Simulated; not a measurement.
**BP: a line through an energy map**

One line of a two-coordinate grid on BP (P6_3mc, No. 186; 4 atoms in the cell): strain +e along z and -e/2 along x and y is varied, at amplitude of mode 4 (215 cm⁻¹) = 0.000 Å.

Method: DFT PBE, scalar-relativistic, plane waves, PAW.

1 further run of the same task is left out (set aside as unsound or not needed).

## (1) The system as given

Symmetry: P6_3mc, No. 186, hexagonal system. Conventional cell: a = 3.200 Å, b = 3.200 Å, c = 5.306 Å, α = 90.00°, β = 90.00°, γ = 120.00°. B (site symmetry 3m) has 4 P at 1.96 to 1.99 Å as nearest neighbours. P (site symmetry 3m) has 4 B at 1.96 to 1.99 Å as nearest neighbours.

Coordinates:

```
CELL_PARAMETERS angstrom
3.19976 0.00000 0.00000
-1.59988 2.77107 0.00000
0.00000 0.00000 5.30557
ATOMIC_POSITIONS crystal
B 0.66667 0.33333 0.50038
B 0.33333 0.66667 0.00038
P 0.66667 0.33333 0.87462
P 0.33333 0.66667 0.37462
```

It goes back to an entry of the Materials Project, which need not be the stable form.

It is the result of an earlier relaxation at this level (volume 11.76 Å³/atom; gap on the mesh: 1.08 eV).

## (2) The scan

The energy is mapped over a normal mode and a strain (zone-centre modes of the cell shown) (x along [1 0 0], y along [1 2 0], z along [0 0 1] of the conventional cell).

- amplitude of mode 4 (215 cm⁻¹), largest displacement in the unstrained cell: 7 values from −0.208 to 0.208 Å
- strain +e along z and -e/2 along x and y: 7 values from −7.00 to 7.00 %

Nothing else is relaxed (the pattern is fixed in fractional coordinates). Energies count from the relaxed high-symmetry cell. Points are written as (first, second).

The modes come from a phonon run on the reference cell, made beforehand.

Displacement patterns for an amplitude of 1 (Å):

| atom | x1 | y1 | z1 |
| --- | --- | --- | --- |
| B1 | 0.941 | 0.000 | 0.000 |
| B2 | -0.941 | 0.000 | 0.000 |
| P3 | -1.000 | 0.000 | 0.000 |
| P4 | 1.000 | 0.000 | 0.000 |

## (3) Point (0.000 Å, −7.00 %)

The input, input.yaml:

```yaml
crystal:
  lattice:
    - [3.3117503164, 0.0, 0.0]
    - [-1.6558751582, 2.868059905, 0.0]
    - [0.0, 0.0, 4.9341780497]
  atoms:
    - { symbol: B, position: [0.6666666667, 0.3333333333, 0.5003782292] }
    - { symbol: B, position: [0.3333333333, 0.6666666667, 0.0003782292] }
    - { symbol: P, position: [0.6666666667, 0.3333333333, 0.8746217708] }
    - { symbol: P, position: [0.3333333333, 0.6666666667, 0.3746217708] }
basis:
  ecutwfc: 520.0
kpoints:
  mp_grid: { grid: [12, 12, 6] }
hamiltonian:
  xc: pbe
  pseudopotentials: { kind: paw }
scf:
  occupations: { method: gaussian, width: 0.05 }
output:
  forces: true
  stress: true
  eigenvalues: true
  write_density: true
  write_potential: true
  elf: true
  volumetric_format: npy
```

Launch:

```console
$ dft run input.yaml --threads 1 --pin off --max-ram 2048MiB --backend cpu --events-out ev --progress --plain --runs-dir out
```

The program printed:

```text
Warning: RAYON_NUM_THREADS=1 ignored (pool sized by the plan → 1); use --threads N
Engine: dft, aarch64-unknown-linux-gnu
Pseudopotentials: kind: paw
Pseudopotential: B, paw, valence charge 3, recommended cutoff 420 eV (normal), B.paw
Pseudopotential: P, paw, valence charge 5, recommended cutoff 420 eV (normal), P.paw
Functional definition: PBE
  parameter kappa = 0.804
  parameter beta = 0.06672455060314922
  exchange = pbe_x(kappa = kappa, mu = beta*pi^2/3)
  correlation = pbe_c(beta = beta)
Crystal: 4 atoms, lattice volume = 46.866 Å³
Basis set: ecut = 520 eV, 1267 PW (Γ), exchange–correlation on 50×50×80 points (8 copies of the dense FFT grid, shifted against one another)
Bands: 12, of which v1, the nominal top of the filled ones, is band 8 counted from 1 (7 counted from 0)
Symmetry: 12 space group operations
Space group: P63mc (ITA 186), of the structure as read, at distance tolerance 3.6e-5 Å
k-points: 76 of 864 (time reversal used)
Non-local potential: B, projectors of the file, l = 0: 2, l = 1: 2, l = 2: 1
Non-local potential: P, projectors of the file, l = 0: 2, l = 1: 2, l = 2: 2
PAW form: soft (Blöchl's): semilocal exchange-correlation on the pseudo side does not see the compensation charge
PAW one-centre angular grid: B, 110 points (default); XC on 64 Gauss nodes
PAW one-centre angular grid: P, 110 points (default); XC on 64 Gauss nodes
Initial density: superposition of atomic densities (neutral atoms: chi_scale 0, normalization atom), corrected by the library's trained network
Initial wavefunctions: pseudopotential atomic-orbital guess
Functional: x = pbe(κ = 0.804, μ = 0.2195149727645171), c = pbe(β = 0.06672455060314922)
SCF iter   1: F=—  HF=-1824.301725 eV  |F-HF|=—  |Δ(HF+E_count)|=         —  Δρ=1.87e-3  dr2=1.14e-3  ethr=1.77e-3  ⟨swp⟩=6.2  Hψ=6690  notcnv=0
preconditioner: auto → none  [insulator: Δε(μ)=0.336 eV  Ē_g=10.625 eV  σ=0.050 eV  W_gap=1.00  n_scr=8 (ndim 8)  ℏωp=21.7 eV  f_vac=0.000  D(μ)=0.00/eV (n_scr^D=0)  ε∞_Penn≈5.2]
SCF iter   2: F=—  HF=-1824.302301 eV  |F-HF|=—  |Δ(HF+E_count)|=   5.76e-4  Δρ=8.85e-4  dr2=2.52e-4  ethr=7.11e-6  ⟨swp⟩=2.3  Hψ=2150  notcnv=0
SCF iter   3: F=—  HF=-1824.302416 eV  |F-HF|=—  |Δ(HF+E_count)|=   1.16e-4  Δρ=4.29e-4  dr2=1.07e-4  ethr=1.58e-6  ⟨swp⟩=2.0  Hψ=1520  notcnv=0
SCF iter   4: F=—  HF=-1824.302386 eV  |F-HF|=—  |Δ(HF+E_count)|=   3.00e-5  Δρ=1.05e-4  dr2=4.63e-6  ethr=6.69e-7  ⟨swp⟩=2.8  Hψ=1535  notcnv=0
SCF iter   5: F=—  HF=-1824.302390 eV  |F-HF|=—  |Δ(HF+E_count)|=   3.58e-6  Δρ=2.28e-5  dr2=2.56e-7  ethr=2.89e-8  ⟨swp⟩=2.0  Hψ=1516  notcnv=0
SCF iter   6: F=-1824.302390 eV  HF=-1824.302390 eV  |F-HF|=9.65e-9  |Δ(HF+E_count)|=   1.66e-8  Δρ=5.85e-6  dr2=1.78e-8  ethr=6.25e-10  ⟨swp⟩=9.7  Hψ=6853  notcnv=0
SCF 1 converged in 6 iterations: F = -1824.302390 eV  dr2 = 1.78e-8
SCF converged after 6 iterations
Free energy (F): -1824.302390 eV
Harris-Foulkes:  -1824.302390 eV  (|F-HF|=9.65e-9)
Internal energy: -1824.302390 eV  (E = F + TS)
E sigma→0 (E₀):  -1824.302390 eV
Fermi energy:    9.823964 eV
--- Per-component energies (eV) ---
  E_band       = 44.141183
  E_kinetic    = 244.281357
  E_local      = -141.814661  (includes V_loc(G=0)·N_el)
  E_nonlocal   = 90.391301
  E_hartree    = 36.494039
  E_xc         = -189.846473
  E_vxc        = -201.219034  (∫ρ·V_xc dr)
  E_paw        = -1296.003247  (= ΣΔE_a)
  E_vpaw       = -20.485638  (= ΣTr[D̂ρ^β])
  E_aug_tail   = -0.000002  (compensation charges beyond the density's cutoff)
  E_ewald      = -567.804703
  E_smearing   = -0.000000  (= −TS)
  E_closure    = -0.000000  (closes the sum)
  Σ components = -1824.302390   (vs F -1824.302390, Δ=0.00e0)
--- Forces (eV/Å), atoms counted from 1 ---
  atom   1  B     -0.00000000     0.00000000    -1.28862371
  atom   2  B      0.00000000     0.00000000    -1.28862371
  atom   3  P     -0.00000000     0.00000000     1.28860895
  atom   4  P      0.00000000    -0.00000000     1.28860895
  max |Σ_I F_I| component: 2.95e-5 eV/Å
--- Stress (GPa, compression-positive) ---
      -14.429938       0.000000       0.000000
       -0.000000     -14.429938       0.000000
        0.000000       0.000000      40.603656
  P = ⅓ Tr σ = 3.9146 GPa (39.146 kbar)
--- Band table (eV; the first three rows and the last of 76) ---
  k-point 0: bands = ["-6.2578", "-2.0458", "0.1452", "6.6559", "6.6559", "9.0613", "9.6617", "9.6617", "11.0842", "11.4350", "11.4350", "14.4029"]
  k-point 1: bands = ["-6.1128", "-2.8412", "1.1758", "6.7814", "6.7814", "8.4839", "9.2539", "9.2539", "11.1969", "11.7720", "11.7720", "13.8722"]
  k-point 2: bands = ["-5.6801", "-3.9955", "3.0136", "6.9861", "7.1508", "7.1508", "8.4852", "8.4852", "11.5372", "12.4402", "12.4402", "12.9223"]
  k-point 75: bands = ["-1.9453", "-1.9453", "0.7184", "0.7184", "3.2335", "3.2335", "7.2077", "7.2077", "13.6546", "13.6546", "15.3668", "15.3668"]
```

Wall time 15 s (1 thread of Arm Neoverse N1, shared host); peak memory 0.35 GiB.

Density in a lattice plane of the grid's cell (edges 3.31 and 4.93 Å, at 0.333 of the third edge), which holds B and P.

Ten even steps from ' ' (0.08 e/Å³) to '@' (1.04 e/Å³):
```
--::::::::--==****++--::==****++
--::::::::--++****--    ::++**++
--::......::==++++::    ::==++==
::..    ....--==++++======++++--
..        ..::--++##%%%%%%**==::
            ..--++##@@@@%%**--::
            ..::++##@@@@%%++--..
..        ....--++##%%@@##++--::
::..........::==++**++++**++==--
--::::::::----++**++----==**++==
------------==++****++==++**++==
------------====++++++++++++====
--------------------------------
::::::::::::::..................
..............                ..
  ..........                    
  ..........                    
................................
::........::::::--------------::
--::::::::----==++++++++++++++==
```
Columns run along the first of these edges and rows up along the second, over one cell in 16 and 20 even steps from the bottom left corner. Atoms in the plane (fractional): B at (0.67, 0.50), P at (0.67, 0.87).

ELF in the same plane.

Values, 12 rows by 8 columns:
```
0.81 0.54 0.63 0.85 0.63 0.03 0.10 0.82
0.65 0.37 0.45 0.69 0.42 0.04 0.06 0.62
0.35 0.11 0.16 0.47 0.74 0.85 0.83 0.67
0.23 0.06 0.09 0.37 0.79 0.94 0.92 0.68
0.40 0.26 0.29 0.46 0.56 0.50 0.51 0.55
0.72 0.58 0.63 0.73 0.48 0.02 0.09 0.64
0.80 0.66 0.70 0.82 0.69 0.27 0.38 0.78
0.65 0.53 0.56 0.66 0.60 0.46 0.49 0.63
0.35 0.43 0.42 0.31 0.20 0.15 0.15 0.22
0.22 0.38 0.34 0.18 0.10 0.08 0.08 0.11
0.40 0.35 0.36 0.43 0.49 0.47 0.48 0.48
0.73 0.47 0.54 0.79 0.79 0.47 0.59 0.82
```
Columns run along the first of these edges and rows up along the second, over one cell in 8 and 12 even steps from the bottom left corner. Atoms in the plane (fractional): B at (0.67, 0.50), P at (0.67, 0.87).

Both are smooth fields of the valence electrons: close to the nuclei they are not physical.

The highest ELF values outside the cores: 0.96 on the B–P line, 0.9 Å from B.

That is 0.55 eV from the zero.

## (4) The run at (0.000 Å, −4.67 %)

Changes to input.yaml since step 3:

```diff
@@ -2,5 +2,5 @@
   lattice:
-    - [3.3117503164, 0.0, 0.0]
-    - [-1.6558751582, 2.868059905, 0.0]
-    - [0.0, 0.0, 4.9341780497]
+    - [3.2744731269, 0.0, 0.0]
+    - [-1.6372365634, 2.8357769119, 0.0]
+    - [0.0, 0.0, 5.0577977794]
   atoms:
@@ -23,5 +23 @@
   eigenvalues: true
-  write_density: true
-  write_potential: true
-  elf: true
-  volumetric_format: npy
```

Launch:

```console
$ dft run input.yaml --threads 1 --pin off --max-ram 2048MiB --backend cpu --events-out ev --progress --plain --runs-dir out
```

The program printed:

```text
Warning: RAYON_NUM_THREADS=1 ignored (pool sized by the plan → 1); use --threads N
Engine: dft, aarch64-unknown-linux-gnu
Pseudopotentials: kind: paw
Pseudopotential: B, paw, valence charge 3, recommended cutoff 420 eV (normal), B.paw
Pseudopotential: P, paw, valence charge 5, recommended cutoff 420 eV (normal), P.paw
Functional definition: PBE
  parameter kappa = 0.804
  parameter beta = 0.06672455060314922
  exchange = pbe_x(kappa = kappa, mu = beta*pi^2/3)
  correlation = pbe_c(beta = beta)
Crystal: 4 atoms, lattice volume = 46.965 Å³
Basis set: ecut = 520 eV, 1243 PW (Γ), exchange–correlation on 50×50×80 points (8 copies of the dense FFT grid, shifted against one another)
Bands: 12, of which v1, the nominal top of the filled ones, is band 8 counted from 1 (7 counted from 0)
Symmetry: 12 space group operations
Space group: P63mc (ITA 186), of the structure as read, at distance tolerance 3.6e-5 Å
k-points: 76 of 864 (time reversal used)
Non-local potential: B, projectors of the file, l = 0: 2, l = 1: 2, l = 2: 1
Non-local potential: P, projectors of the file, l = 0: 2, l = 1: 2, l = 2: 2
PAW form: soft (Blöchl's): semilocal exchange-correlation on the pseudo side does not see the compensation charge
PAW one-centre angular grid: B, 110 points (default); XC on 64 Gauss nodes
PAW one-centre angular grid: P, 110 points (default); XC on 64 Gauss nodes
Initial density: superposition of atomic densities (neutral atoms: chi_scale 0, normalization atom), corrected by the library's trained network
Initial wavefunctions: pseudopotential atomic-orbital guess
Functional: x = pbe(κ = 0.804, μ = 0.2195149727645171), c = pbe(β = 0.06672455060314922)
SCF iter   1: F=—  HF=-1824.618702 eV  |F-HF|=—  |Δ(HF+E_count)|=         —  Δρ=1.54e-3  dr2=6.55e-4  ethr=1.77e-3  ⟨swp⟩=6.2  Hψ=6668  notcnv=0
preconditioner: auto → none  [insulator: Δε(μ)=0.649 eV  Ē_g=10.659 eV  σ=0.050 eV  W_gap=1.00  n_scr=8 (ndim 8)  ℏωp=21.7 eV  f_vac=0.000  D(μ)=0.00/eV (n_scr^D=0)  ε∞_Penn≈5.1]
SCF iter   2: F=—  HF=-1824.619272 eV  |F-HF|=—  |Δ(HF+E_count)|=   5.69e-4  Δρ=7.48e-4  dr2=1.65e-4  ethr=4.09e-6  ⟨swp⟩=2.0  Hψ=2167  notcnv=0
SCF iter   3: F=—  HF=-1824.619315 eV  |F-HF|=—  |Δ(HF+E_count)|=   4.34e-5  Δρ=2.86e-4  dr2=2.84e-5  ethr=1.03e-6  ⟨swp⟩=2.0  Hψ=1503  notcnv=0
SCF iter   4: F=—  HF=-1824.619324 eV  |F-HF|=—  |Δ(HF+E_count)|=   9.05e-6  Δρ=7.75e-5  dr2=2.34e-6  ethr=1.77e-7  ⟨swp⟩=2.6  Hψ=1571  notcnv=0
iter 5 did not close the SCF: its close was put off for the readings that it lacked (scf_convergence_deferred on its scf_iter line)
SCF iter   5: F=-1824.619325 eV  HF=-1824.619325 eV  |F-HF|=1.48e-8  |Δ(HF+E_count)|=   3.63e-7  Δρ=8.58e-6  dr2=2.01e-8  ethr=1.46e-8  ⟨swp⟩=2.0  Hψ=1457  notcnv=0
SCF iter   6: F=-1824.619325 eV  HF=-1824.619325 eV  |F-HF|=5.31e-10  |Δ(HF+E_count)|=   2.68e-8  Δρ=1.57e-6  dr2=1.24e-9  ethr=1.25e-10  ⟨swp⟩=3.4  Hψ=4647  notcnv=0
SCF 1 converged in 6 iterations: F = -1824.619325 eV  dr2 = 1.24e-9
SCF converged after 6 iterations
Free energy (F): -1824.619325 eV
Harris-Foulkes:  -1824.619325 eV  (|F-HF|=5.31e-10)
Internal energy: -1824.619325 eV  (E = F + TS)
E sigma→0 (E₀):  -1824.619325 eV
Fermi energy:    9.886800 eV
--- Per-component energies (eV) ---
  E_band       = 43.719234
  E_kinetic    = 243.428422
  E_local      = -139.854205  (includes V_loc(G=0)·N_el)
  E_nonlocal   = 90.139238
  E_hartree    = 35.708862
  E_xc         = -189.657147
  E_vxc        = -200.981424  (∫ρ·V_xc dr)
  E_paw        = -1295.940899  (= ΣΔE_a)
  E_vpaw       = -20.430480  (= ΣTr[D̂ρ^β])
  E_aug_tail   = -0.000002  (compensation charges beyond the density's cutoff)
  E_ewald      = -568.443592
  E_smearing   = -0.000000  (= −TS)
  E_closure    = -0.000000  (closes the sum)
  Σ components = -1824.619325   (vs F -1824.619325, Δ=0.00e0)
--- Forces (eV/Å), atoms counted from 1 ---
  atom   1  B      0.00000000    -0.00000000    -0.72726048
  atom   2  B     -0.00000000     0.00000000    -0.72726048
  atom   3  P      0.00000000    -0.00000000     0.72725617
  atom   4  P      0.00000000     0.00000000     0.72725617
  max |Σ_I F_I| component: 8.62e-6 eV/Å
--- Stress (GPa, compression-positive) ---
       -9.893054       0.000000       0.000000
        0.000000      -9.893054       0.000000
        0.000000       0.000000      24.920885
  P = ⅓ Tr σ = 1.7116 GPa (17.116 kbar)
--- Band table (eV; the first three rows and the last of 76) ---
  k-point 0: bands = ["-6.2462", "-2.3877", "0.1416", "6.8876", "6.8876", "9.0929", "9.5645", "9.5645", "11.5851", "11.6837", "11.6837", "13.9328"]
  k-point 1: bands = ["-6.1091", "-3.0629", "1.0498", "7.0033", "7.0033", "8.4046", "9.2287", "9.2287", "11.6816", "11.9736", "11.9736", "13.6348"]
  k-point 2: bands = ["-5.7000", "-4.1186", "2.7879", "6.7593", "7.3428", "7.3428", "8.5545", "8.5545", "11.9676", "12.5931", "12.5931", "13.0261"]
  k-point 75: bands = ["-1.8455", "-1.8455", "0.7438", "0.7438", "3.1727", "3.1727", "6.9847", "6.9847", "13.2611", "13.2611", "15.0058", "15.0058"]
```

Run time: 11 s. Hardware: 1 thread of Arm Neoverse N1, shared host; peak memory 0.35 GiB.

On the map this point reads 0.23 eV.

## (5) Grid point (0.000 Å, −2.33 %)

Changes to input.yaml since step 4:

```diff
@@ -2,5 +2,5 @@
   lattice:
-    - [3.2744731269, 0.0, 0.0]
-    - [-1.6372365634, 2.8357769119, 0.0]
-    - [0.0, 0.0, 5.0577977794]
+    - [3.2370359494, 0.0, 0.0]
+    - [-1.6185179747, 2.8033553651, 0.0]
+    - [0.0, 0.0, 5.1819480658]
   atoms:
```

Launch:

```console
$ dft run input.yaml --threads 1 --pin off --max-ram 2048MiB --backend cpu --events-out ev --progress --plain --runs-dir out
```

The program printed:

```text
[... 32 lines left out ...]
SCF 1 converged in 6 iterations: F = -1824.798134 eV  dr2 = 2.25e-10
SCF converged after 6 iterations
Free energy (F): -1824.798134 eV
Harris-Foulkes:  -1824.798134 eV  (|F-HF|=1.68e-11)
Internal energy: -1824.798134 eV  (E = F + TS)
E sigma→0 (E₀):  -1824.798134 eV
Fermi energy:    9.968494 eV
--- Per-component energies (eV) ---
  E_band       = 43.445022
  E_kinetic    = 242.910845
  E_local      = -138.607416  (includes V_loc(G=0)·N_el)
  E_nonlocal   = 89.998453
  E_hartree    = 35.187147
  E_xc         = -189.538127
  E_vxc        = -200.831561  (∫ρ·V_xc dr)
  E_paw        = -1295.905765  (= ΣΔE_a)
  E_vpaw       = -20.399556  (= ΣTr[D̂ρ^β])
  E_aug_tail   = -0.000003  (compensation charges beyond the density's cutoff)
  E_ewald      = -568.843268
  E_smearing   = -0.000000  (= −TS)
  E_closure    = 0.000000  (closes the sum)
  Σ components = -1824.798134   (vs F -1824.798134, Δ=0.00e0)
--- Forces (eV/Å), atoms counted from 1 ---
  atom   1  B      0.00000000    -0.00000000    -0.30427109
  atom   2  B      0.00000000     0.00000000    -0.30427109
  atom   3  P     -0.00000000    -0.00000000     0.30427005
  atom   4  P      0.00000000     0.00000000     0.30427005
  max |Σ_I F_I| component: 2.07e-6 eV/Å
--- Stress (GPa, compression-positive) ---
       -5.070894      -0.000000      -0.000000
       -0.000000      -5.070894       0.000000
       -0.000000       0.000000      11.434225
  P = ⅓ Tr σ = 0.4308 GPa (4.308 kbar)
--- Band table (eV; the first three rows and the last of 76) ---
  k-point 0: bands = ["-6.2398", "-2.7186", "0.1534", "7.1250", "7.1250", "9.0870", "9.5009", "9.5009", "11.9430", "11.9430", "12.0998", "13.3328"]
  k-point 1: bands = ["-6.1103", "-3.2895", "0.9535", "7.2312", "7.2312", "8.2739", "9.2232", "9.2232", "12.1811", "12.1942", "12.1942", "13.3598"]
  k-point 2: bands = ["-5.7246", "-4.2465", "2.5858", "6.5082", "7.5420", "7.5420", "8.6361", "8.6361", "12.4161", "12.7635", "12.7635", "13.1527"]
  k-point 75: bands = ["-1.7437", "-1.7437", "0.7712", "0.7712", "3.1146", "3.1146", "6.7959", "6.7959", "12.9101", "12.9101", "14.6685", "14.6685"]
```

Wall time 11 s (1 thread of Arm Neoverse N1, shared host); peak memory 0.35 GiB.

That is 0.06 eV from the zero.

(Part 1 of 2 ends here.)
